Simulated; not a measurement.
# LiTa: a trial structure relaxed, part 4 of 4

Aim: relax a trial structure of LiTa and see where it ends, then test the end with a random kick.

DFT PBE, scalar-relativistic, plane waves, PAW.

## (9) Final relaxation (after the kick)

The end of the coarse run is made exact in the group found at a tolerance of 0.06 Å and reduced to its primitive cell.

The input, input.yaml:

```yaml
crystal:
  lattice:
    - [1.5073905535, -2.2159391258, 0.0]
    - [1.5073905535, 2.2159391258, 0.0]
    - [0.0, 0.0, 5.2175915418]
  atoms:
    - { symbol: Li, position: [0.0, 0.0, 0.5] }
    - { symbol: Ta, position: [0.5, 0.5, 0.0] }
basis:
  ecutwfc: 420
kpoints:
  mp_grid: { grid: [22, 22, 12] }
hamiltonian:
  xc: pbe
scf:
  occupations: { method: gaussian, width: 0.1 }
output:
  forces: true
  stress: true
  eigenvalues: true
relax:
  adjacent_minimum: "off"
  f_tol: 0.01
  max_steps: 80
  cell: { stress_tol: 0.05 }
```

The run is started by

```bash
$ dft run input.yaml --threads 1 --pin off --max-ram 2048MiB --backend cpu --events-out ev --progress --plain --runs-dir out
```

Log:

```text
Warning: RAYON_NUM_THREADS=1 ignored (pool sized by the plan → 1); use --threads N
Engine: dft, x86_64-unknown-linux-gnu
Pseudopotentials: kind: paw
Pseudopotential: Li, paw, valence charge 3, recommended cutoff 420 eV (normal), Li.paw
Pseudopotential: Ta, paw, valence charge 13, recommended cutoff 420 eV (normal), Ta.paw
Functional definition: PBE
  parameter kappa = 0.804
  parameter beta = 0.06672455060314922
  exchange = pbe_x(kappa = kappa, mu = beta*pi^2/3)
  correlation = pbe_c(beta = beta)
Crystal: 2 atoms, lattice volume = 34.856 Å³
Basis set: ecut = 420 eV, 687 PW (Γ), exchange–correlation on 36×36×72 points (8 copies of the dense FFT grid, shifted against one another)
Bands: 12, of which v1, the nominal top of the filled ones, is band 8 counted from 1 (7 counted from 0)
Symmetry: 8 space group operations
Space group: Cmmm (ITA 65), of the structure as read, at distance tolerance 3.3e-5 Å
k-points: 931 of 5808
Non-local potential: Li, projectors of the file, l = 0: 3, l = 1: 2, l = 2: 1
Non-local potential: Ta, projectors of the file, l = 0: 3, l = 1: 2, l = 2: 2, l = 3: 1
PAW form: soft (Blöchl's): semilocal exchange-correlation on the pseudo side does not see the compensation charge
PAW one-centre angular grid: Li, 110 points (default); XC on 64 Gauss nodes
PAW one-centre angular grid: Ta, 590 points (default); XC on 64 Gauss nodes
Initial density: superposition of atomic densities (neutral atoms: chi_scale 0, normalization atom), corrected by the library's trained network
Initial wavefunctions: pseudopotential atomic-orbital guess
Functional: x = pbe(κ = 0.804, μ = 0.2195149727645171), c = pbe(β = 0.06672455060314922)
SCF iter   1: F=—  HF=-10136.166077 eV  |F-HF|=—  |Δ(HF+E_count)|=         —  Δρ=5.01e-3  dr2=8.34e-3  ethr=1.77e-3  ⟨swp⟩=5.0  Hψ=59596  notcnv=0
preconditioner: auto → none  [metal: Δε(μ)=0.003 eV  Ē_g=5.290 eV  σ=0.100 eV  W_gap=0.02  n_scr=2 (ndim 8)  ℏωp=15.4 eV  f_vac=0.000  D(μ)=1.35/eV (n_scr^D=8)  sad-step TF]
SCF iter   2: F=—  HF=-10136.165576 eV  |F-HF|=—  |Δ(HF+E_count)|=   5.01e-4  Δρ=2.70e-3  dr2=2.04e-3  ethr=5.21e-5  ⟨swp⟩=1.4  Hψ=19242  notcnv=0
SCF iter   3: F=—  HF=-10136.165500 eV  |F-HF|=—  |Δ(HF+E_count)|=   7.54e-5  Δρ=4.17e-4  dr2=2.48e-4  ethr=1.27e-5  ⟨swp⟩=1.6  Hψ=12346  notcnv=0
SCF iter   4: F=—  HF=-10136.165462 eV  |F-HF|=—  |Δ(HF+E_count)|=   3.85e-5  Δρ=1.78e-4  dr2=3.10e-5  ethr=1.55e-6  ⟨swp⟩=2.0  Hψ=13337  notcnv=0
SCF iter   5: F=—  HF=-10136.165478 eV  |F-HF|=—  |Δ(HF+E_count)|=   1.59e-5  Δρ=3.41e-5  dr2=9.50e-7  ethr=1.94e-7  ⟨swp⟩=1.3  Hψ=11710  notcnv=0
SCF iter   6: F=-10136.165478 eV  HF=-10136.165478 eV  |F-HF|=2.22e-10  |Δ(HF+E_count)|=   7.73e-8  Δρ=6.91e-6  dr2=1.42e-8  ethr=6.25e-10  ⟨swp⟩=5.9  Hψ=45544  notcnv=0
SCF 1 converged in 6 iterations: F = -10136.165478 eV  dr2 = 1.42e-8
relax step   1: F+E_penalty+E_count = -10136.16547756 eV  Δ(F+E_penalty+E_count) = +0.000e0 eV  max|allowed force component| = 3.155e-30 eV/Å  Δτ_max = 0.0000 Å  P = +1.020 GPa  Ω = 34.856 Å³  (6 SCF iters, dr2 threshold 1.00e-7 eV, accepted)
Crystal: 2 atoms, lattice volume = 35.593 Å³
Basis set: ecut = 420 eV, 691 PW (Γ), exchange–correlation on 36×36×72 points (8 copies of the dense FFT grid, shifted against one another)
Initial density: handed on by an earlier stage of this run
Initial wavefunctions: those handed on with the density
iter 1 solved again at ethr=5.83e-6 eV; its pass at ethr=3.10e-3 eV (dr2=9.33e-4 eV) is discarded
SCF iter   1: F=—  HF=-10136.165407 eV  |F-HF|=—  |Δ(HF+E_count)|=         —  Δρ=1.06e-3  dr2=9.48e-4  ethr=5.83e-6  ⟨swp⟩=2.0  Hψ=72300  notcnv=0
preconditioner: auto → none  [metal: Δε(μ)=0.000 eV  Ē_g=5.176 eV  σ=0.100 eV  W_gap=0.00  n_scr=2 (ndim 8)  ℏωp=15.2 eV  f_vac=0.000  D(μ)=1.44/eV (n_scr^D=8)]
SCF iter   2: F=—  HF=-10136.165461 eV  |F-HF|=—  |Δ(HF+E_count)|=   5.42e-5  Δρ=8.25e-4  dr2=1.14e-3  ethr=5.83e-6  ⟨swp⟩=2.0  Hψ=13991  notcnv=0
SCF iter   3: F=—  HF=-10136.165238 eV  |F-HF|=—  |Δ(HF+E_count)|=   2.23e-4  Δρ=2.91e-4  dr2=2.22e-5  ethr=5.83e-6  ⟨swp⟩=2.0  Hψ=12995  notcnv=0
SCF iter   4: F=—  HF=-10136.165262 eV  |F-HF|=—  |Δ(HF+E_count)|=   2.46e-5  Δρ=4.76e-5  dr2=3.16e-7  ethr=1.39e-7  ⟨swp⟩=2.4  Hψ=15163  notcnv=0
SCF iter   5: F=-10136.165263 eV  HF=-10136.165263 eV  |F-HF|=3.30e-9  |Δ(HF+E_count)|=   2.44e-7  Δρ=8.24e-6  dr2=2.06e-8  ethr=1.25e-9  ⟨swp⟩=5.1  Hψ=49144  notcnv=0
SCF 2 converged in 5 iterations: F = -10136.165263 eV  dr2 = 2.06e-8
relax step   2: F+E_penalty+E_count = -10136.16526253 eV  Δ(F+E_penalty+E_count) = +2.150e-4 eV  max|allowed force component| = 3.157e-30 eV/Å  Δτ_max = 0.0000 Å  P = -1.076 GPa  Ω = 35.593 Å³  energy of the carried Pulay correction = -1.304e-4 eV  (5 SCF iters, dr2 threshold 2.00e-7 eV, rejected (line search))
Crystal: 2 atoms, lattice volume = 35.135 Å³
iter 1 solved again at ethr=1.34e-6 eV; its pass at ethr=3.10e-3 eV (dr2=2.14e-4 eV) is discarded
SCF iter   1: F=—  HF=-10136.166916 eV  |F-HF|=—  |Δ(HF+E_count)|=         —  Δρ=5.65e-4  dr2=2.70e-4  ethr=1.34e-6  ⟨swp⟩=2.2  Hψ=70211  notcnv=0
preconditioner: auto → none  [metal: Δε(μ)=0.004 eV  Ē_g=5.248 eV  σ=0.100 eV  W_gap=0.02  n_scr=2 (ndim 8)  ℏωp=15.3 eV  f_vac=0.000  D(μ)=1.42/eV (n_scr^D=8)]
SCF iter   2: F=—  HF=-10136.166930 eV  |F-HF|=—  |Δ(HF+E_count)|=   1.45e-5  Δρ=4.46e-4  dr2=3.22e-4  ethr=1.34e-6  ⟨swp⟩=2.0  Hψ=14090  notcnv=0
SCF iter   3: F=—  HF=-10136.166867 eV  |F-HF|=—  |Δ(HF+E_count)|=   6.26e-5  Δρ=1.60e-4  dr2=6.95e-6  ethr=1.34e-6  ⟨swp⟩=2.0  Hψ=13516  notcnv=0
SCF iter   4: F=—  HF=-10136.166888 eV  |F-HF|=—  |Δ(HF+E_count)|=   2.05e-5  Δρ=2.91e-5  dr2=1.39e-7  ethr=4.35e-8  ⟨swp⟩=2.2  Hψ=16274  notcnv=0
SCF iter   5: F=—  HF=-10136.166888 eV  |F-HF|=—  |Δ(HF+E_count)|=   1.17e-7  Δρ=7.65e-6  dr2=1.06e-8  ethr=8.69e-10  ⟨swp⟩=2.5  Hψ=18494  notcnv=0
SCF iter   6: F=—  HF=-10136.166888 eV  |F-HF|=—  |Δ(HF+E_count)|=   8.41e-9  Δρ=1.14e-6  dr2=3.61e-10  ethr=6.63e-11  ⟨swp⟩=2.9  Hψ=19667  notcnv=0
SCF iter   7: F=-10136.166888 eV  HF=-10136.166888 eV  |F-HF|=5.46e-12  |Δ(HF+E_count)|=  6.37e-11  Δρ=8.26e-8  dr2=2.64e-12  ethr=1.00e-12  ⟨swp⟩=4.4  Hψ=54618  notcnv=0
SCF 3 converged in 7 iterations: F = -10136.166888 eV  dr2 = 2.64e-12
relax step   3: F+E_penalty+E_count = -10136.16688814 eV  Δ(F+E_penalty+E_count) = -1.411e-3 eV  max|allowed force component| = 1.541e-33 eV/Å  Δτ_max = 0.0000 Å  P = +0.190 GPa  Ω = 35.135 Å³  energy of the carried Pulay correction = -4.958e-5 eV  (7 SCF iters, accepted)
Crystal: 2 atoms, lattice volume = 35.224 Å³
iter 1 solved again at ethr=9.53e-8 eV; its pass at ethr=3.10e-3 eV (dr2=1.52e-5 eV) is discarded
SCF iter   1: F=—  HF=-10136.166972 eV  |F-HF|=—  |Δ(HF+E_count)|=         —  Δρ=2.32e-4  dr2=1.66e-5  ethr=9.53e-8  ⟨swp⟩=2.7  Hψ=72892  notcnv=0
preconditioner: auto → none  [metal: Δε(μ)=0.001 eV  Ē_g=5.235 eV  σ=0.100 eV  W_gap=0.01  n_scr=2 (ndim 8)  ℏωp=15.3 eV  f_vac=0.000  D(μ)=1.45/eV (n_scr^D=8)]
SCF iter   2: F=—  HF=-10136.166990 eV  |F-HF|=—  |Δ(HF+E_count)|=   1.82e-5  Δρ=8.67e-5  dr2=1.55e-6  ethr=9.53e-8  ⟨swp⟩=2.0  Hψ=13281  notcnv=0
SCF iter   3: F=—  HF=-10136.166990 eV  |F-HF|=—  |Δ(HF+E_count)|=   9.50e-8  Δρ=3.64e-5  dr2=3.00e-7  ethr=9.67e-9  ⟨swp⟩=2.0  Hψ=13078  notcnv=0
iter 4 did not close the SCF: its close was put off for the readings that it lacked (scf_convergence_deferred on its scf_iter line)
SCF iter   4: F=-10136.166990 eV  HF=-10136.166990 eV  |F-HF|=2.64e-9  |Δ(HF+E_count)|=   4.33e-9  Δρ=7.50e-6  dr2=7.04e-9  ethr=1.87e-9  ⟨swp⟩=1.6  Hψ=12436  notcnv=0
iter 5 did not close the SCF: its close was put off for the readings that it lacked (scf_convergence_deferred on its scf_iter line)
SCF iter   5: F=-10136.166990 eV  HF=-10136.166990 eV  |F-HF|=5.46e-12  |Δ(HF+E_count)|=   3.08e-9  Δρ=4.23e-7  dr2=2.78e-11  ethr=4.40e-11  ⟨swp⟩=2.2  Hψ=16441  notcnv=0
SCF iter   6: F=-10136.166990 eV  HF=-10136.166990 eV  |F-HF|=0.00e0  |Δ(HF+E_count)|=  9.09e-12  Δρ=7.05e-8  dr2=1.03e-12  ethr=1.00e-12  ⟨swp⟩=1.0  Hψ=26500  notcnv=0
SCF 4 converged in 6 iterations: F = -10136.166990 eV  dr2 = 1.03e-12
relax step   4: F+E_penalty+E_count = -10136.16698984 eV  Δ(F+E_penalty+E_count) = -1.017e-4 eV  max|allowed force component| = 3.118e-30 eV/Å  Δτ_max = 0.0000 Å  P = -0.009 GPa  Ω = 35.224 Å³  energy of the carried Pulay correction = -6.527e-5 eV  (6 SCF iters, dr2 threshold 2.00e-7 eV, accepted)
Basis set: ecut = 420 eV, 687 PW (Γ), exchange–correlation on 40×40×72 points (8 copies of the dense FFT grid, shifted against one another)
Initial wavefunctions: pseudopotential atomic-orbital guess (no wavefunctions were taken with the density)
iter 1 solved again at ethr=4.22e-8 eV; its pass at ethr=3.10e-3 eV (dr2=6.75e-6 eV) is discarded
SCF iter   1: F=—  HF=-10136.167005 eV  |F-HF|=—  |Δ(HF+E_count)|=         —  Δρ=1.30e-4  dr2=1.30e-7  ethr=4.22e-8  ⟨swp⟩=3.3  Hψ=90187  notcnv=0
preconditioner: auto → none  [metal: Δε(μ)=0.002 eV  Ē_g=5.234 eV  σ=0.100 eV  W_gap=0.01  n_scr=2 (ndim 8)  ℏωp=15.3 eV  f_vac=0.000  D(μ)=1.45/eV (n_scr^D=8)]
SCF iter   2: F=—  HF=-10136.167050 eV  |F-HF|=—  |Δ(HF+E_count)|=   4.51e-5  Δρ=6.48e-5  dr2=3.24e-8  ethr=8.15e-10  ⟨swp⟩=2.0  Hψ=17486  notcnv=0
SCF iter   3: F=—  HF=-10136.167058 eV  |F-HF|=—  |Δ(HF+E_count)|=   8.02e-6  Δρ=9.01e-7  dr2=2.39e-10  ethr=2.02e-10  ⟨swp⟩=1.9  Hψ=13761  notcnv=0
iter 4 did not close the SCF: its close was put off for the readings that it lacked (scf_convergence_deferred on its scf_iter line)
SCF iter   4: F=-10136.167058 eV  HF=-10136.167058 eV  |F-HF|=2.91e-11  |Δ(HF+E_count)|=  6.77e-10  Δρ=2.84e-7  dr2=1.47e-11  ethr=1.49e-12  ⟨swp⟩=2.0  Hψ=13812  notcnv=0
iter 5 did not close the SCF: its close was put off for the readings that it lacked (scf_convergence_deferred on its scf_iter line)
SCF iter   5: F=-10136.167058 eV  HF=-10136.167058 eV  |F-HF|=3.64e-12  |Δ(HF+E_count)|=  2.36e-11  Δρ=1.06e-7  dr2=4.94e-12  ethr=1.00e-12  ⟨swp⟩=1.0  Hψ=11172  notcnv=0
iter 6 did not close the SCF: its close was put off for the readings that it lacked (scf_convergence_deferred on its scf_iter line)
SCF iter   6: F=-10136.167058 eV  HF=-10136.167058 eV  |F-HF|=1.82e-12  |Δ(HF+E_count)|=  1.82e-12  Δρ=2.09e-8  dr2=5.32e-14  ethr=1.00e-12  ⟨swp⟩=1.0  Hψ=11172  notcnv=0
iter 7 did not close the SCF: its close was put off for the readings that it lacked (scf_convergence_deferred on its scf_iter line)
SCF iter   7: F=-10136.167058 eV  HF=-10136.167058 eV  |F-HF|=0.00e0  |Δ(HF+E_count)|=    0.00e0  Δρ=2.77e-9  dr2=1.41e-15  ethr=1.00e-12  ⟨swp⟩=1.0  Hψ=11172  notcnv=0
SCF iter   8: F=-10136.167058 eV  HF=-10136.167058 eV  |F-HF|=7.28e-12  |Δ(HF+E_count)|=  1.82e-12  Δρ=4.56e-10  dr2=1.30e-16  ethr=1.00e-12  ⟨swp⟩=2.9  Hψ=32804  notcnv=0
SCF 5 converged in 8 iterations: F = -10136.167058 eV  dr2 = 1.30e-16
relax step   5: F+E_penalty+E_count = -10136.16705842 eV  Δ(F+E_penalty+E_count) = -6.858e-5 eV  max|allowed force component| = 3.698e-32 eV/Å  Δτ_max = 0.0000 Å  P = -0.007 GPa  Ω = 35.224 Å³  stress off target by 4.65e-2 GPa  SCF on the basis re-selected at this cell (its energy is not comparable with the rows above)  (8 SCF iters)
basis re-selected at this cell: Δ(F+E_penalty+E_count) = -6.858e-5 eV, ΔP = +0.002 GPa vs the last step (what re-selecting the basis moved, of the pressure what is left beyond the Pulay correction that the steps carried, after the strain that the cell walked since its last selection, with what the two solves' SCF thresholds leave and, on support functions, any second-order correction that the steps lacked; it is no measure of the basis error at this ecutwfc). The dense FFT grid was sized anew with the basis: this SCF ran on 20×20×36 points, the steps before it on 18×18×36, so part of this shift can come from that change (see relax.cell in the input reference). This SCF's stress stands 4.65e-2 GPa from its target on what of the cell is left free (relax.cell.stress_tol is 5.00e-2 GPa) and its largest allowed force component is 3.70e-32 eV/Å (relax.f_tol is 1.00e-2 eV/Å): within both
SCF converged after 8 iterations
Free energy (F): -10136.167058 eV
Harris-Foulkes:  -10136.167058 eV  (|F-HF|=7.28e-12)
Internal energy: -10136.159826 eV  (E = F + TS)
E sigma→0 (E₀):  -10136.163442 eV
Entropy (-TS):   -0.007233 eV (-3.616 meV/atom)
Fermi energy:    10.159042 eV
--- Per-component energies (eV) ---
  E_band       = -278.365440
  E_kinetic    = 386.967208
  E_local      = -1169.968831  (includes V_loc(G=0)·N_el)
  E_nonlocal   = -17.338740
  E_hartree    = 432.001253
  E_xc         = -228.125666
  E_vxc        = -216.496698  (∫ρ·V_xc dr)
  E_paw        = -8417.693867  (= ΣΔE_a)
  E_vpaw       = -125.531062  (= ΣTr[D̂ρ^β])
  E_aug_tail   = 0.000176  (compensation charges beyond the density's cutoff)
  E_ewald      = -1122.001359
  E_smearing   = -0.007233  (= −TS)
  E_closure    = 0.000000  (closes the sum)
  Σ components = -10136.167058   (vs F -10136.167058, Δ=0.00e0)
--- Forces (eV/Å), atoms counted from 1 ---
  atom   1  Li     0.00000000     0.00000000     0.00000000
  atom   2  Ta     0.00000000    -0.00000000     0.00000000
  max |Σ_I F_I| component: 7.40e-32 eV/Å
--- Stress (GPa, compression-positive) ---
       -0.038904       0.000000       0.000000
        0.000000       0.046530       0.000000
        0.000000       0.000000      -0.027791
  P = ⅓ Tr σ = -0.0067 GPa (-0.067 kbar)
--- Band table (eV; the first three rows and the last of 931) ---
  k-point 0: bands = ["-57.2908", "-35.2893", "-23.9875", "-23.1472", "-22.8467", "3.6410", "7.5523", "9.5006", "9.6546", "13.3924", "14.5932", "15.4132"]
  k-point 1: bands = ["-57.2908", "-35.2893", "-23.9875", "-23.1472", "-22.8467", "3.6538", "7.5547", "9.5008", "9.5875", "13.3944", "14.5895", "15.4117"]
  k-point 2: bands = ["-57.2908", "-35.2893", "-23.9875", "-23.1472", "-22.8467", "3.6894", "7.5620", "9.4102", "9.5014", "13.3984", "14.5793", "15.4078"]
  k-point 930: bands = ["-57.0840", "-35.2408", "-24.5671", "-23.7663", "-23.6795", "6.2922", "7.9083", "12.0792", "12.1274", "14.2032", "14.6079", "15.3146"]
--- Relaxed structure (4 steps of the walk, 3 accepted, 1 SCFs on fresh bases) ---
  F+E_penalty+E_count = -10136.16705842 eV   max|allowed force component| = 3.698e-32 eV/Å   (the final SCF, on the basis selected at the relaxed cell)
  cell:  # Å, volume = 35.2238 Å³
    - [1.5081968826079268, -2.2327572308321977, 0.0]
    - [1.5081968826079268, 2.2327572308321977, 0.0]
    - [0.0, 0.0, 5.230054684227655]
  atoms:
    - { symbol: Li, position: [2.4954262277266685e-37, 2.4954262277266685e-37, 0.5000000000000001] }
    - { symbol: Ta, position: [0.5, 0.5, 0.0] }
```

Wall time 57 s (1 thread of Intel Xeon 6975P-C (Granite Rapids), shared host); peak memory 0.74 GiB.

Relaxation path:

| step | E - E(step 1) (eV/cell) | largest force component (eV/Å) | pressure (GPa) | volume (Å³) |
| --- | --- | --- | --- | --- |
| 1 | 0.0000 | 0.0000 | 1.02 | 34.86 |
| 2 | 0.0002 | 0.0000 | -1.08 | 35.59 |
| 3 | -0.0014 | 0.0000 | 0.19 | 35.14 |
| 4 | -0.0015 | 0.0000 | -0.01 | 35.22 |
| 5 | -0.0016 | 0.0000 | -0.01 | 35.22 |

Step 1 is the start. Step 5 repeats the geometry before it on a plane-wave basis chosen anew for that cell, so its energy need not be comparable with the rows above. Step 2 was tried and not accepted.

Lengths and angles in the start's conventional setting:

|  | before | after | change |
| --- | --- | --- | --- |
| a (Å) | 3.015 | 3.016 | +0.1 % |
| b (Å) | 4.432 | 4.466 | +0.8 % |
| c (Å) | 5.218 | 5.230 | +0.2 % |
| volume (Å³/atom) | 17.43 | 17.61 | +1.1 % |
| shortest distance (Å) | 2.680 | 2.694 | +0.5 % |
| space group (0.01 Å) | Cmmm | Cmmm | same |

The run keeps the 8 symmetry operations of the start, so it could not have lowered the symmetry.

## (10) Results

What follows sums up all 4 parts. Changes of volume or cell count from the first structure of part 1.

| quantity | value |
| --- | --- |
| symmetry at the first end (tolerance 0.05 Å) | space group Fm-3m (No. 225) |
| conventional cell | a = 5.005 Å, b = 5.005 Å, c = 5.005 Å, α = 90.00°, β = 90.00°, γ = 90.00° |
| volume | 15.68 Å³/atom |
| energy over the elements | +1.40 eV/atom |
| gap on the mesh | none (metal) |
| after the kick | space group Cmmm (No. 65), 17.61 Å³/atom, gap on the mesh none (metal) |
| energy gained by the kick | 1014 meV/atom |

**Reading.** The space group Fm-3m (No. 225) is kept, and the volume per atom grows by 22.4 % from the first guess. The formation energy is positive, so the separate elements lie lower. The kick led to a structure 1014 meV/atom lower, so the first end was a saddle point or a shallow minimum held by symmetry. The runs treat Ta without spin-orbit coupling.
